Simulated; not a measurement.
# MoS2 (P-6m2): short molecular-dynamics run, by script

How do the atoms of MoS2 (P-6m2) move over a short run? A script is to give a short molecular-dynamics run; the system is MoS2 (P-6m2).

All numbers are computed with the Python package of the program. Level of theory: DFT LDA, plane waves, PAW.

## (1) The system

The structure is hexagonal, space group P-6m2 (No. 187). Conventional cell: a = 3.184 Å, b = 3.184 Å, c = 17.335 Å, α = 90.00°, β = 90.00°, γ = 120.00°. Mo (site symmetry -6m2) is surrounded by 6 S at 2.41 Å. S (site symmetry 3m) is surrounded by 3 Mo at 2.41 Å.

The script reads POSCAR_mos2:

```text
MoS2
1.0
   3.18412608    0.00000000    0.00000000
  -1.59206304    2.75753408    0.00000000
   0.00000000    0.00000000   17.33459995
Mo S
1 2
Direct
   0.00000000    0.00000000    0.00000000
   0.33333333    0.66666667    0.08949298
   0.33333333    0.66666667    0.91050702
```

## (2) The code

md.py

```python
# -*- coding: utf-8 -*-
"""A few tens of MD steps for MoS2."""

import warnings

import dft
from ase import Atoms
from ase.io import read
from ase.neighborlist import neighbor_list
import numpy as np


def main():
    warnings.simplefilter("ignore", dft.DeckWarning)

    atoms = read("POSCAR_mos2", format="vasp")
    mos2 = dft.Crystal.from_ase(atoms)

    # a small cell and a short run: a test of the set-up, no statistics
    calculation = (
        mos2.supercell(1, 2, 1).calculation()
        .functional("LDA")
        .kpoints(3, 3, 1, center="gamma")
        .occupations(dft.OccupationsMethod.COLD)
        .md("nve", timestep=2.0, steps=20, temperature=300, initial_velocities="maxwell_boltzmann", seed=610)
    )
    steps = []


    def collect(event):
        if event["event"] == "md_step":
            steps.append(event["data"])


    outcome = calculation.session().plan().execute(on_event=collect)
    report = outcome.report

    print(" step   t (fs)     E_pot (eV)   E_kin (eV)    T (K)")
    for s in steps[::1]:
        print(f"{s['step']:5d} {s['time_fs']:8.1f} {s['lagrangian_ev']:14.4f} {s['e_kin_ev']:12.4f} {s['temperature_k']:8.1f}")

    temperature = np.array([s["temperature_k"] for s in steps])
    print(f"mean temperature of the second half {temperature[len(steps) // 2 :].mean():.1f} K")

    with open("trajectory.xyz", "w") as handle:
        for s in steps[::5]:
            handle.write(f"{len(s['positions_ang'])}\nt = {s['time_fs']} fs\n")
            for site, xyz in zip(outcome.lattice.sites, s["positions_ang"]):
                handle.write("{} {:.4f} {:.4f} {:.4f}\n".format(site.symbol, *xyz))

    symbols = [site.symbol for site in outcome.lattice.sites]
    pairs = np.concatenate([neighbor_list("d", Atoms(symbols, positions=s["positions_ang"], cell=outcome.lattice.cell_ang, pbc=True), 4.5) for s in steps[len(steps) // 2 :]])
    counts, edges = np.histogram(pairs, bins=np.arange(0.5, 4.51, 0.25))
    for low, count in zip(edges, counts / (len(symbols) * len(steps[len(steps) // 2 :]))):
        print(f"{low:4.2f}-{low + 0.25:4.2f} A  {count:6.2f} neighbours an atom")


if __name__ == "__main__":
    main()
```

## (3) Running it

Launch:

```
> python md.py
```

Standard output:

```text
 step   t (fs)     E_pot (eV)   E_kin (eV)    T (K)
    0      0.0    -13169.4915       0.1939    300.0
    1      2.0    -13169.4824       0.1848    285.9
    2      4.0    -13169.4692       0.1717    265.7
    3      6.0    -13169.4531       0.1557    240.9
    4      8.0    -13169.4351       0.1377    213.1
    5     10.0    -13169.4163       0.1190    184.2
    6     12.0    -13169.3980       0.1007    155.9
    7     14.0    -13169.3810       0.0838    129.7
    8     16.0    -13169.3663       0.0692    107.1
    9     18.0    -13169.3547       0.0576     89.1
   10     20.0    -13169.3466       0.0495     76.7
   11     22.0    -13169.3423       0.0453     70.0
   12     24.0    -13169.3419       0.0448     69.3
   13     26.0    -13169.3450       0.0479     74.1
   14     28.0    -13169.3512       0.0540     83.6
   15     30.0    -13169.3598       0.0625     96.8
   16     32.0    -13169.3699       0.0727    112.4
   17     34.0    -13169.3808       0.0835    129.2
   18     36.0    -13169.3916       0.0942    145.7
   19     38.0    -13169.4014       0.1040    160.9
   20     40.0    -13169.4097       0.1123    173.8
mean temperature of the second half 108.4 K
0.50-0.75 A    0.00 neighbours an atom
0.75-1.00 A    0.00 neighbours an atom
1.00-1.25 A    0.00 neighbours an atom
1.25-1.50 A    0.00 neighbours an atom
1.50-1.75 A    0.00 neighbours an atom
1.75-2.00 A    0.00 neighbours an atom
2.00-2.25 A    0.00 neighbours an atom
2.25-2.50 A    4.00 neighbours an atom
2.50-2.75 A    0.00 neighbours an atom
2.75-3.00 A    0.03 neighbours an atom
3.00-3.25 A    6.18 neighbours an atom
3.25-3.50 A    0.45 neighbours an atom
3.50-3.75 A    0.00 neighbours an atom
3.75-4.00 A    2.67 neighbours an atom
4.00-4.25 A    1.33 neighbours an atom
4.25-4.50 A    3.48 neighbours an atom
```

Run time: 56 s. Hardware: 1 thread of Arm Neoverse V1, shared host; peak memory 0.53 GiB.

trajectory.xyz, as written:

```xyz
6
t = 0.0 fs
Mo 0.0000 0.0000 0.0000
S -0.0000 1.8384 1.5513
S -0.0000 1.8384 15.7833
Mo -1.5921 2.7575 0.0000
S -1.5921 4.5959 1.5513
S -1.5921 4.5959 15.7833
6
t = 10.0 fs
Mo 0.0061 0.0244 0.0041
S 0.0104 1.8099 1.5348
S -0.0236 1.8695 15.7692
Mo -1.5939 2.7345 0.0016
S -1.5607 4.5832 1.5797
S -1.6231 4.6017 15.7683
6
t = 20.0 fs
Mo 0.0106 0.0392 0.0052
S 0.0181 1.7933 1.5172
S -0.0409 1.8932 15.7707
Mo -1.5964 2.7169 0.0021
S -1.5359 4.5758 1.5806
S -1.6442 4.6104 15.7790
6
t = 30.0 fs
Mo 0.0123 0.0402 0.0017
S 0.0202 1.7942 1.5116
S -0.0469 1.9019 15.7823
Mo -1.5997 2.7099 0.0015
S -1.5231 4.5747 1.5531
S -1.6482 4.6200 15.8126
6
t = 40.0 fs
Mo 0.0110 0.0290 -0.0044
S 0.0153 1.8112 1.5230
S -0.0403 1.8922 15.7951
Mo -1.6034 2.7150 0.0009
S -1.5259 4.5794 1.5094
S -1.6321 4.6263 15.8521
```

## (4) What the script built

The run starts from these 6 atoms:

```xyz
6
Lattice="3.184 0.000 0.000 -3.184 5.515 0.000 0.000 0.000 17.335" Properties=species:S:1:pos:R:3 pbc="T T T"
Mo    0.000    0.000    0.000
S     0.000    1.838    1.551
S     0.000    1.838   15.783
Mo   -1.592    2.758    0.000
S    -1.592    4.596    1.551
S    -1.592    4.596   15.783
```

## (5) What the engine kept of the run

The report of the run holds:

| item | value |
| --- | --- |
| SCF cycles in all | 96 |
| k-points solved | 5 |
| plane waves | 5997 |
| bands | 32 |
| valence electrons | 52 |
| free energy (eV) | -13169.40975 |
| Fermi level (eV) | 0.371 |
| lowest empty less highest filled level on the mesh, by band count (eV) | 1.289 |

## (6) Frames and traces

Step by step:

| time (fs) | T (K) | change of potential energy (meV/atom) | change of conserved energy (meV/atom) | mean square move (Å²) |
| --- | --- | --- | --- | --- |
| 0.0 | 300 | 0.0 | 0.00 | 0.0000 |
| 2.0 | 286 | 1.5 | 0.01 | 0.0001 |
| 4.0 | 266 | 3.7 | 0.02 | 0.0002 |
| 6.0 | 241 | 6.4 | 0.03 | 0.0005 |
| 8.0 | 213 | 9.4 | 0.04 | 0.0008 |
| 10.0 | 184 | 12.5 | 0.05 | 0.0012 |
| 12.0 | 156 | 15.6 | 0.07 | 0.0016 |
| 14.0 | 130 | 18.4 | 0.07 | 0.0021 |
| 16.0 | 107 | 20.9 | 0.08 | 0.0025 |
| 18.0 | 89 | 22.8 | 0.09 | 0.0028 |
| 20.0 | 77 | 24.1 | 0.09 | 0.0032 |
| 22.0 | 70 | 24.9 | 0.09 | 0.0035 |
| 24.0 | 69 | 24.9 | 0.09 | 0.0037 |
| 26.0 | 74 | 24.4 | 0.08 | 0.0038 |
| 28.0 | 84 | 23.4 | 0.07 | 0.0040 |
| 30.0 | 97 | 22.0 | 0.07 | 0.0040 |
| 32.0 | 112 | 20.3 | 0.06 | 0.0040 |
| 34.0 | 129 | 18.4 | 0.05 | 0.0040 |
| 36.0 | 146 | 16.7 | 0.04 | 0.0040 |
| 38.0 | 161 | 15.0 | 0.03 | 0.0039 |
| 40.0 | 174 | 13.6 | 0.03 | 0.0038 |

Positions (Å) and forces (eV/Å) at 40.0 fs:

```xyz
6
Lattice="3.184 0.000 0.000 -3.184 5.515 0.000 0.000 0.000 17.335" Properties=species:S:1:pos:R:3:forces:R:3 pbc="T T T"
Mo    0.011    0.029   -0.004   -0.160   -0.551    0.171
S     0.015    1.811    1.523   -0.238    0.271    0.368
S    -0.040    1.892   15.795    0.328   -0.527   -0.197
Mo   -1.603    2.715    0.001    0.074    0.948    0.129
S    -1.526    4.579    1.509   -0.573    0.149    0.150
S    -1.632    4.626   15.852    0.569   -0.290   -0.622
```

## (7) What came out

| quantity | value |
| --- | --- |
| free energy | -13169.4097 eV (of the supercell) |
| length of the run | 20 steps, 40 fs |
| mean temperature, second half | 108 K |
| farthest move | 0.09 Å |
| largest change of the conserved energy | 0.09 meV/atom |

What this shows: The temperature swings between 69 and 300 K, with a mean of 108 K in the second half; from a start near a minimum about half of the kinetic energy passes into potential energy. The conserved energy stays within 0.09 meV/atom, so the time step holds. 40 fs show the first vibrations only, not equilibrium. Notes:
- Spin is left out of this run.
- The cell holds layers, chains or clusters in vacuum, no bulk phase.
- This cell is a computed structure, which may not be the phase found in nature.
- A small cell, a coarse mesh and a very short run: it shows the set-up and gives no equilibrium averages.
